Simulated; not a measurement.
# ZrCl+ (triplet): correlated methods under varied settings

Aim: run ZrCl+ (triplet) at one geometry under a spread of methods and options, and see what each costs and gives.

Method: the settings change from run to run; program: unnamed code, Gaussian basis.

25 further runs of the same task are left out: 11 for a known fault of the program, 4 that didn't finish, 10 set aside as unsound or not needed.

**1. The system**

The geometry is a PBE0/def2-TZVP stationary point (not a proven minimum) of the parent state, kept for this charge and spin. No spin-orbit coupling is included. Elements past krypton take def2 core potentials.

2 atoms, charge 1, spin multiplicity 3.

Atoms are counted from 1 here; the program's logs count them from 0.

Bond lengths: Zr1–Cl2 2.345 Å.

**2. CISD/def2-SVPD**

in.yaml reads:

```yaml
crystal:
  periodic: [false, false, false]
  atoms:
    - {symbol: Zr, position_ang: [0.000000, 0.000000, 0.000000]}
    - {symbol: Cl, position_ang: [0.000000, 0.000000, 2.344575]}
basis:
  gaussian: {orbitals: def2-SVPD}
total_charge: 1
magnetization: {spin_polarized: false, initial_magnetization: 2}
correlation: {active_space: {ras: {orbitals: [8, 2, 46], electrons: 18, max_holes: 2, max_particles: 2}, fixed_orbitals: true}}
```

Run with:

```sh
$ dft run in.yaml --threads 1 --pin off --events-out ev --progress --plain --max-ram 2393MiB
```

The program printed:

```text
Functional definition: HF
  name "HF"
  cite "Fock, Z. Phys. 61, 126 (1930) doi:10.1007/BF01340294"
  parent pbe
  exchange = exact_x
  correlation = 0
564 factors; integrals over basis functions are off by at most 8.9e-4 eV
mean field evaluation 1: about -13753.5708 eV, gradient 3.6e1 eV
mean field evaluation 2: about -13753.6591 eV, gradient 3.5e1 eV
mean field evaluation 4: about -13758.7822 eV, gradient 4.3e0 eV
mean field evaluation 8: about -13759.1225 eV, gradient 1.0e0 eV
mean field evaluation 16: about -13759.7844 eV, gradient 1.9e-2 eV
mean field evaluation 32: about -13759.8929 eV, gradient 1.3e0 eV
mean field evaluation 64: about -13756.5912 eV, gradient 6.5e0 eV
mean field evaluation 96: about -13759.6780 eV, gradient 2.6e-1 eV
mean field evaluation 128: about -13759.9724 eV, gradient 1.2e0 eV
mean field evaluation 160: about -13759.0613 eV, gradient 4.8e-1 eV
mean field evaluation 192: about -13759.0986 eV, gradient 8.9e0 eV
mean field evaluation 224: about -13760.0218 eV, gradient 8.4e-2 eV
mean field evaluation 256: about -13759.8663 eV, gradient 3.5e-2 eV
mean field evaluation 288: about -13759.6362 eV, gradient 5.4e-1 eV
mean field evaluation 320: about -13755.4569 eV, gradient 3.3e1 eV
mean field evaluation 352: about -13754.2753 eV, gradient 8.4e-1 eV
mean field evaluation 384: about -13759.0596 eV, gradient 1.7e0 eV
mean field evaluation 416: about -13758.9959 eV, gradient 3.6e-1 eV
mean field evaluation 448: about -13759.0694 eV, gradient 6.8e-1 eV
mean field -13760.02208798 eV, -505.6714848554 hartree, gradient 1.7e-6 eV, S^2 2.000000; 26 other end points of the search recorded, 0 dependent functions left out
reference -13760.02208798 eV, -505.6714848554 hartree; 15, 13 occupied and 46, 48 virtual orbitals, 564 factors
state -13768.09039540 eV, -505.9679896842 hartree
Total energy: -13768.09039540 eV, -505.9679896842 hartree
```

It took 27 s on 1 thread of Arm Neoverse V1, shared host.

From the report: 299,852 determinants.

**3. BCCD on UHF/def2-SVP**

in.yaml reads:

```yaml
crystal:
  periodic: [false, false, false]
  atoms:
    - {symbol: Zr, position_ang: [0.000000, 0.000000, 0.000000]}
    - {symbol: Cl, position_ang: [0.000000, 0.000000, 2.344575]}
basis:
  gaussian: {orbitals: def2-SVP}
total_charge: 1
magnetization: {spin_polarized: true, initial_magnetization: 2}
correlation: {method: bccd, electrons: outside_noble_gas}
accuracy: high
output: {forces: true}
```

Same command.

The program printed (excerpt; [...] marks lines left out):

```text
Functional definition: HF
  name "HF"
  cite "Fock, Z. Phys. 61, 126 (1930) doi:10.1007/BF01340294"
  parent pbe
[...]
909 factors; integrals over basis functions are off by at most 3.9e-9 eV
[...]
mean field -13759.97564994 eV, -505.6697782888 hartree, gradient 1.2e-8 eV, S^2 2.010920; 28 other end points of the search recorded, 0 dependent functions left out
determinant -13759.97564994 eV, -505.6697782888 hartree, with singles and doubles -13764.82159512 eV, -505.8478634896 hartree
determinant -13759.77911610 eV, -505.6625558033 hartree, with singles and doubles -13764.49447982 eV, -505.8358422241 hartree
determinant -13759.69849067 eV, -505.6595928734 hartree, with singles and doubles -13764.40275812 eV, -505.8324715136 hartree
determinant -13759.58307143 eV, -505.6553512945 hartree, with singles and doubles -13764.34070478 eV, -505.8301910953 hartree
[...]
determinant -13759.58307143 eV, -505.6553512945 hartree, with singles and doubles -13764.36979451 eV, -505.8312601235 hartree
determinant -13759.50192351 eV, -505.6523691635 hartree, with singles and doubles -13764.42547063 eV, -505.8333061829 hartree
9 core orbitals not correlated: weight in the atoms' cores, before any rotation towards them, 0.993 or more for the frozen orbitals, at most 0.005 for the correlated occupied ones
reference -13759.97564994 eV, -505.6697782888 hartree; 6, 4 occupied and 34, 36 virtual orbitals, 909 factors
second order -4.44598711 eV of doubles, -0.00000000 eV of singles
cycle   1  -4.81952844 eV  change    3.0e-2 eV  update   1.5e-2
[...]
cycle  24  -4.82395689 eV  change   6.2e-10 eV  update   1.2e-9
[...]
Total energy: -13764.79960683 eV, -505.8470554347 hartree
Atom 0 at     0.000000     0.000000     0.000000 Å, force    -0.000000    -0.000000     1.367340 eV/Å
Atom 1 at     0.000000     0.000000     2.344575 Å, force     0.000000     0.000000    -1.367340 eV/Å
Dipole moment:    -0.000000    -0.000000    -1.481680 e Å
```

It took 37 s on 1 thread of Arm Neoverse V1, shared host; peak memory 0.28 GiB.

From the report: ⟨S²⟩ of the determinant 2.011 (pure triplet: 2.00); correlation -4.8240 eV; largest double amplitude 0.02.

**4. CASSCF(6,4)/def2-SVP**

in.yaml reads:

```yaml
crystal:
  periodic: [false, false, false]
  atoms:
    - {symbol: Zr, position_ang: [0.000000, 0.000000, 0.000000]}
    - {symbol: Cl, position_ang: [0.000000, 0.000000, 2.344575]}
basis:
  gaussian: {orbitals: def2-SVP}
total_charge: 1
magnetization: {spin_polarized: false, initial_magnetization: 2}
correlation: {active_space: {window: {electrons: 6, orbitals: 4}}}
accuracy: high
```

Same command.

The program printed (excerpt; [...] marks lines left out):

```text
Functional definition: HF
  name "HF"
  cite "Fock, Z. Phys. 61, 126 (1930) doi:10.1007/BF01340294"
  parent pbe
[...]
909 factors; integrals over basis functions are off by at most 3.9e-9 eV
[...]
mean field -13759.86710364 eV, -505.6657892859 hartree, gradient 2.7e-8 eV, S^2 2.000000; 24 other end points of the search recorded, 0 dependent functions left out
reference -13759.86710364 eV, -505.6657892859 hartree; 15, 13 occupied and 34, 36 virtual orbitals, 909 factors
state -13759.86715228 eV, -505.6657910733 hartree
Total energy: -13759.86715228 eV, -505.6657910733 hartree
```

Run time: 35 s. Hardware: 1 thread of Arm Neoverse V1, shared host.

From the report: 16 determinants; active occupations 2.00, 2.00, 1.00, 1.00.

**5. NEVPT2(8,5)/def2-SVP**

Edit in.yaml of step 4 so:

```diff
@@ -9,3 +9,2 @@
 magnetization: {spin_polarized: false, initial_magnetization: 2}
-correlation: {active_space: {window: {electrons: 6, orbitals: 4}}}
-accuracy: high
+correlation: {method: sc_nevpt2, electrons: outside_noble_gas, active_space: {window: {electrons: 8, orbitals: 5}, states: [{multiplicity: 3, weights: [1, 1]}], root: 0}}
```

Launched as before.

The program printed (excerpt; [...] marks lines left out):

```text
Functional definition: HF
  name "HF"
  cite "Fock, Z. Phys. 61, 126 (1930) doi:10.1007/BF01340294"
  parent pbe
[...]
828 factors; integrals over basis functions are off by at most 2.4e-7 eV
[...]
mean field -13759.86710362 eV, -505.6657892851 hartree, gradient 1.3e-6 eV, S^2 2.000000; 24 other end points of the search recorded, 0 dependent functions left out
reference -13759.86710362 eV, -505.6657892851 hartree; 15, 13 occupied and 34, 36 virtual orbitals, 828 factors
state -13759.28547759 eV, -505.6444149229 hartree
state -13754.18846992 eV, -505.4571033457 hartree
state -13759.28547759 eV, -505.6444149229 hartree; corrected -13763.70357382 eV, -505.8067769646 hartree
state -13754.18846992 eV, -505.4571033457 hartree; corrected -13758.56801910 eV, -505.6180488096 hartree
state -13759.28565482 eV, -505.6444214360 hartree
state -13754.18734627 eV, -505.4570620525 hartree
state -13759.28565482 eV, -505.6444214360 hartree; corrected -13763.73060015 eV, -505.8077701640 hartree
state -13754.18734627 eV, -505.4570620525 hartree; corrected -13758.58850687 eV, -505.6188017211 hartree
state -13759.28565482 eV, -505.6444214360 hartree; corrected -13763.73060015 eV, -505.8077701640 hartree
state -13754.18734627 eV, -505.4570620525 hartree; corrected -13758.58850687 eV, -505.6188017211 hartree
the orbitals are reached from a further start. From the first start the search ends at -13756.73620796 eV, -505.5507309917 hartree
WARN: 2 active orbitals are nearly empty or full. The corrections depend on them more than the energy does, and are more stable in an active space without them
WARN: the results are in doubt because another end's mean lies 0.000 eV lower, and its corrected mean 0.024 eV higher
Total energy: -13763.73060015 eV, -505.8077701640 hartree
In doubt: another end's mean lies 0.000 eV lower, and its corrected mean 0.024 eV higher
```

It took 26 s on 1 thread of Arm Neoverse V1, shared host.

From the report: 13 determinants; active occupations (of the averaged states) 2.00, 2.00, 1.50, 1.50, 1.00. Mind the lines of doubt at the end of the log.

**6. All runs side by side**

 † marks a result that the program doubts.

```tsv
level	correlated	functions	energy (eV)	time
CISD/def2-SVPD	valence	61	-13768.0904	27 s
BCCD on UHF/def2-SVP	outside noble gas	49	-13764.7996	37 s
CASSCF(6,4)/def2-SVP		49	-13759.8672	35 s
NEVPT2(8,5)/def2-SVP (lowest root of an average) †	outside noble gas	49	-13763.7306	26 s
```

**7. Results**

| quantity | value |
| --- | --- |
| runs | 4 |
| quickest | NEVPT2(8,5)/def2-SVP (lowest root of an average) †, 26 s |
| slowest | BCCD on UHF/def2-SVP, 37 s |

**Reading.** Total energies in different bases, with other cores or another treatment of relativity can't be set against each other. The times lie within a factor of two.
